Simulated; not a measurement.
# CH₅NSSi: one molecule under many settings, part 2 of 2

Gaussian basis; the settings change from run to run.

## (7) wB97/ANO-RCC-VTZP

in.yaml

```yaml
crystal:
  periodic: [false, false, false]
  atoms:
    - {symbol: N, position_ang: [0.154028, 1.467376, 0.396824]}
    - {symbol: C, position_ang: [0.296713, 0.340078, -0.420105]}
    - {symbol: Si, position_ang: [0.020806, -1.394374, 0.133644]}
    - {symbol: S, position_ang: [-1.300691, -0.511988, -1.206560]}
    - {symbol: H, position_ang: [-0.443984, 1.319115, 1.196831]}
    - {symbol: H, position_ang: [-0.149122, 2.293088, -0.102021]}
    - {symbol: H, position_ang: [0.991946, 0.498619, -1.238804]}
    - {symbol: H, position_ang: [0.927204, -2.475727, -0.317308]}
    - {symbol: H, position_ang: [-0.408400, -1.582385, 1.540499]}
basis:
  gaussian: {orbitals: ANO-RCC-VTZP}
hamiltonian: {xc: {name: wB97}}
output: {forces: true}
```

The run is started by

```
$ dft run in.yaml --threads 2 --pin off --events-out ev --progress --plain --max-ram 4352MiB
```

Output (excerpt; [...] marks lines left out):

```text
Functional definition: wB97
  name "wB97"
  cite "Chai & Head-Gordon, J. Chem. Phys. 128, 084106 (2008) doi:10.1063/1.2834918"
  cite "Becke, J. Chem. Phys. 107, 8554 (1997) doi:10.1063/1.475007"
[...]
  # The coefficients of nought are those of the uniform gas.
[...]
      + integral(e_c_pw_opposite_spin*poly(b97_u_opposite, 1, cos1, cos2, cos3, cos4))
1412 factors; their error is unknown
528 factors; integrals over basis functions are off by at most 3.7e-5 eV
[...]
mean field -21370.02831293 eV, -785.3340553747 hartree, gradient 7.6e-5 eV, S^2 0.000000; 0 other end points of the search recorded, 0 dependent functions left out
[...]
reference -21370.02829733 eV, -785.3340548013 hartree; 24, 24 occupied and 174, 174 virtual orbitals, 1412 factors
Total energy: -21370.02829733 eV, -785.3340548013 hartree
Relativity: scalar
Atom 0 at     0.154028     1.467376     0.396824 Å, force    -0.119079     0.346036     0.217856 eV/Å
Atom 1 at     0.296713     0.340078    -0.420105 Å, force    -0.221759    -0.555344    -0.418329 eV/Å
Atom 2 at     0.020806    -1.394374     0.133644 Å, force    -0.022774     0.056735    -0.051301 eV/Å
Atom 3 at    -1.300691    -0.511988    -1.206560 Å, force     0.419899     0.128986     0.298141 eV/Å
Atom 4 at    -0.443984     1.319115     1.196831 Å, force     0.014934     0.013083    -0.015584 eV/Å
Atom 5 at    -0.149122     2.293088    -0.102021 Å, force     0.001012    -0.051732     0.030572 eV/Å
Atom 6 at     0.991946     0.498619    -1.238804 Å, force    -0.000861    -0.007917     0.010079 eV/Å
Atom 7 at     0.927204    -2.475727    -0.317308 Å, force    -0.071909     0.058447     0.012433 eV/Å
Atom 8 at    -0.408400    -1.582385     1.540499 Å, force     0.000537     0.011706    -0.083867 eV/Å
Dipole moment:     0.167563     0.087500     0.233430 e Å
```

Wall time 22 s (2 threads of Intel Xeon 6975P-C, shared host); peak memory 0.57 GiB.

Largest force 0.730 eV/Å, dipole 1.44 D.

## (8) B97M-V/def2-SVP

This run has atoms shaken by 0.03 Å.

in.yaml

```yaml
crystal:
  periodic: [false, false, false]
  atoms:
    - {symbol: N, position_ang: [0.134892, 1.459535, 0.412927]}
    - {symbol: C, position_ang: [0.285703, 0.314987, -0.380373]}
    - {symbol: Si, position_ang: [0.009528, -1.364461, 0.118588]}
    - {symbol: S, position_ang: [-1.264949, -0.479376, -1.229154]}
    - {symbol: H, position_ang: [-0.451030, 1.346265, 1.229013]}
    - {symbol: H, position_ang: [-0.166878, 2.247846, -0.086120]}
    - {symbol: H, position_ang: [1.015534, 0.506779, -1.218113]}
    - {symbol: H, position_ang: [0.917569, -2.555802, -0.368999]}
    - {symbol: H, position_ang: [-0.419019, -1.598831, 1.544721]}
basis:
  gaussian: {orbitals: def2-SVP}
hamiltonian: {xc: {name: B97M-V}}
```

The command is unchanged.

Output (excerpt; [...] marks lines left out):

```text
Functional definition: B97M-V
  name "B97M-V"
  cite "Mardirossian & Head-Gordon, J. Chem. Phys. 142, 074111 (2015) doi:10.1063/1.4907719"
  cite "Becke, J. Chem. Phys. 107, 8554 (1997) doi:10.1063/1.475007"
  cite "Vydrov & Van Voorhis, J. Chem. Phys. 133, 244103 (2010) doi:10.1063/1.3521275"
  # Of w^i u^j: cxij and so on, Table III.
[...]
  gx(w, u) = cx00 + cx01*u + cx02*u^2 + (cx10 + cx11*u)*w
  gss(w, u) = css00 + css02*u^2 + css10*w + (css32*w^3 + css42*w^4)*u^2
  gos(w, u) = cos00 + cos01*u + cos03*u^3 + cos10*w + cos32*w^3*u^2
[...]
      + integral(e_c_pw_mod_opposite_spin*gos(b97_w_opposite, b97_u_opposite)) + vv10(b, c)
1021 factors; their error is unknown
[...]
mean field -21308.05234336 eV, -783.0564805020 hartree, gradient 1.1e-5 eV, S^2 0.000000; 0 other end points of the search recorded, 0 dependent functions left out
reference -21308.05239066 eV, -783.0564822401 hartree; 24, 24 occupied and 65, 65 virtual orbitals, 1021 factors
Total energy: -21308.05239066 eV, -783.0564822401 hartree
```

It took 4.2 s on 2 threads of Intel Xeon 6975P-C, shared host.

## (9) B2PLYP/aug-pcseg-2

Options: coordinates scaled by 1.12.

in.yaml

```yaml
crystal:
  periodic: [false, false, false]
  atoms:
    - {symbol: N, position_ang: [0.172511, 1.643461, 0.444443]}
    - {symbol: C, position_ang: [0.332319, 0.380887, -0.470518]}
    - {symbol: Si, position_ang: [0.023303, -1.561699, 0.149682]}
    - {symbol: S, position_ang: [-1.456774, -0.573427, -1.351347]}
    - {symbol: H, position_ang: [-0.497262, 1.477409, 1.340451]}
    - {symbol: H, position_ang: [-0.167017, 2.568258, -0.114264]}
    - {symbol: H, position_ang: [1.110980, 0.558453, -1.387461]}
    - {symbol: H, position_ang: [1.038468, -2.772815, -0.355385]}
    - {symbol: H, position_ang: [-0.457408, -1.772271, 1.725359]}
basis:
  gaussian: {orbitals: aug-pcseg-2}
hamiltonian: {xc: {name: B2PLYP}}
output: {forces: true}
```

Same command.

Output (excerpt; [...] marks lines left out):

```text
Functional definition: B2PLYP
  name "B2PLYP"
  cite "Grimme, J. Chem. Phys. 124, 034108 (2006) doi:10.1063/1.2148954"
  cite "Becke, Phys. Rev. A 38, 3098 (1988) doi:10.1103/PhysRevA.38.3098"
  cite "Lee, Yang & Parr, Phys. Rev. B 37, 785 (1988) doi:10.1103/PhysRevB.37.785"
[...]
1883 factors; integrals over basis functions are off by at most 8.3e-4 eV
[...]
mean field -21305.21832707 eV, -782.9523323242 hartree, gradient 9.6e-6 eV, S^2 0.000000; 0 other end points of the search recorded, 0 dependent functions left out
12 core orbitals not correlated: weight in the atoms' cores, before any rotation towards them, 1.000 or more for the frozen orbitals, at most 0.000 for the correlated occupied ones
reference -21305.21853282 eV, -782.9523398854 hartree; 12, 12 occupied and 283, 283 virtual orbitals, 1883 factors
second order -23.73028570 eV of doubles, -0.00000000 eV of singles
[...]
Total energy: -21311.62570996 eV, -783.1877993023 hartree
Atom 0 at     0.172511     1.643461     0.444443 Å, force    -2.034462    -0.666697    -0.966446 eV/Å
Atom 1 at     0.332319     0.380887    -0.470518 Å, force     0.093294     0.485668     0.292386 eV/Å
Atom 2 at     0.023303    -1.561699     0.149682 Å, force    -0.445339     1.702125    -0.759470 eV/Å
Atom 3 at    -1.456774    -0.573427    -1.351347 Å, force     2.580869    -0.473482     2.058487 eV/Å
Atom 4 at    -0.497262     1.477409     1.340451 Å, force     1.932969     0.384898    -3.198459 eV/Å
Atom 5 at    -0.167017     2.568258    -0.114264 Å, force     0.847491    -3.206657     1.668112 eV/Å
Atom 6 at     1.110980     0.558453    -1.387461 Å, force    -2.213466    -0.294205     2.474873 eV/Å
Atom 7 at     1.038468    -2.772815    -0.355385 Å, force    -1.432088     1.764133     0.692439 eV/Å
Atom 8 at    -0.457408    -1.772271     1.725359 Å, force     0.670731     0.304217    -2.261923 eV/Å
Dipole moment:     0.223770     0.065788     0.292155 e Å
```

It took 48 s on 2 threads of Intel Xeon 6975P-C, shared host; peak memory 1.3 GiB.

Largest force 3.757 eV/Å, dipole 1.80 D.

## (10) B97M-V/6-31G

in.yaml

```yaml
crystal:
  periodic: [false, false, false]
  atoms:
    - {symbol: N, position_ang: [0.154028, 1.467376, 0.396824]}
    - {symbol: C, position_ang: [0.296713, 0.340078, -0.420105]}
    - {symbol: Si, position_ang: [0.020806, -1.394374, 0.133644]}
    - {symbol: S, position_ang: [-1.300691, -0.511988, -1.206560]}
    - {symbol: H, position_ang: [-0.443984, 1.319115, 1.196831]}
    - {symbol: H, position_ang: [-0.149122, 2.293088, -0.102021]}
    - {symbol: H, position_ang: [0.991946, 0.498619, -1.238804]}
    - {symbol: H, position_ang: [0.927204, -2.475727, -0.317308]}
    - {symbol: H, position_ang: [-0.408400, -1.582385, 1.540499]}
basis:
  gaussian: {orbitals: 6-31G}
hamiltonian: {xc: {name: B97M-V}}
```

Launched as before.

Output (excerpt; [...] marks lines left out):

```text
Functional definition: B97M-V
  name "B97M-V"
  cite "Mardirossian & Head-Gordon, J. Chem. Phys. 142, 074111 (2015) doi:10.1063/1.4907719"
  cite "Becke, J. Chem. Phys. 107, 8554 (1997) doi:10.1063/1.475007"
  cite "Vydrov & Van Voorhis, J. Chem. Phys. 133, 244103 (2010) doi:10.1063/1.3521275"
  # Of w^i u^j: cxij and so on, Table III.
[...]
  gx(w, u) = cx00 + cx01*u + cx02*u^2 + (cx10 + cx11*u)*w
  gss(w, u) = css00 + css02*u^2 + css10*w + (css32*w^3 + css42*w^4)*u^2
  gos(w, u) = cos00 + cos01*u + cos03*u^3 + cos10*w + cos32*w^3*u^2
[...]
      + integral(e_c_pw_mod_opposite_spin*gos(b97_w_opposite, b97_u_opposite)) + vv10(b, c)
699 factors; integrals over basis functions are off by at most 2.1e-4 eV
[...]
mean field -21312.59399291 eV, -783.2233830444 hartree, gradient 8.7e-5 eV, S^2 0.000000; 0 other end points of the search recorded, 0 dependent functions left out
reference -21312.59403897 eV, -783.2233847371 hartree; 24, 24 occupied and 30, 30 virtual orbitals, 699 factors
Total energy: -21312.59403897 eV, -783.2233847371 hartree
```

It took 3 s on 2 threads of Intel Xeon 6975P-C, shared host.

## (11) All runs side by side

| level | charge | multiplicity | geometry | functions | energy (eV) | time |
| --- | --- | --- | --- | --- | --- | --- |
| r2SCANh/cc-pVDZ | 0 | 1 | shaken | 89 | -21317.883 | 3 s |
| wB97/def2-TZVPD | 1 | 2 | scaled | 208 | -21310.599 | 47 s |
| HF/def2-TZVPP | 0 | 1 | shaken, point charge | 216 | -21268.186 | 4.9 s |
| r2SCAN/6-31++G** | 0 | 1 | relaxed | 114 | -21317.630 | 3.2 s |
| BHLYP/def2-TZVP | 0 | 1 | relaxed | 166 | -21321.413 | 4.4 s |
| wB97/ANO-RCC-VTZP | 0 | 1 | relaxed | 198 | -21370.028 | 22 s |
| B97M-V/def2-SVP | 0 | 1 | shaken | 89 | -21308.052 | 4.2 s |
| B2PLYP/aug-pcseg-2 | 0 | 1 | scaled | 307 | -21311.626 | 48 s |
| B97M-V/6-31G | 0 | 1 | relaxed | 54 | -21312.594 | 3 s |

## (12) Outcome

The summary covers parts 1 to 2.

```
                                         quantity                     value
                                             runs                         9
                                         quickest         B97M-V/6-31G, 3 s
                                          slowest  B2PLYP/aug-pcseg-2, 48 s
spread of total energies, same state and geometry                   57.4 eV
                  dipole, same state and geometry            1.44 to 1.44 D
```

In words: Run time spans a factor of 16, from B97M-V/6-31G to B2PLYP/aug-pcseg-2. The jobs differ in tasks and options as well as level. Some of these runs are scalar-relativistic and others not, which shifts the totals of all-electron atoms past neon by eV; core potentials, where a basis has them, take the core out of the total altogether. At the PBE0-D4/def2-TZVP geometry and in the same state, runs without warnings or point charges leave forces up to 0.73 eV/Å (wB97/ANO-RCC-VTZP), against 3.8 eV/Å where the atoms were moved.
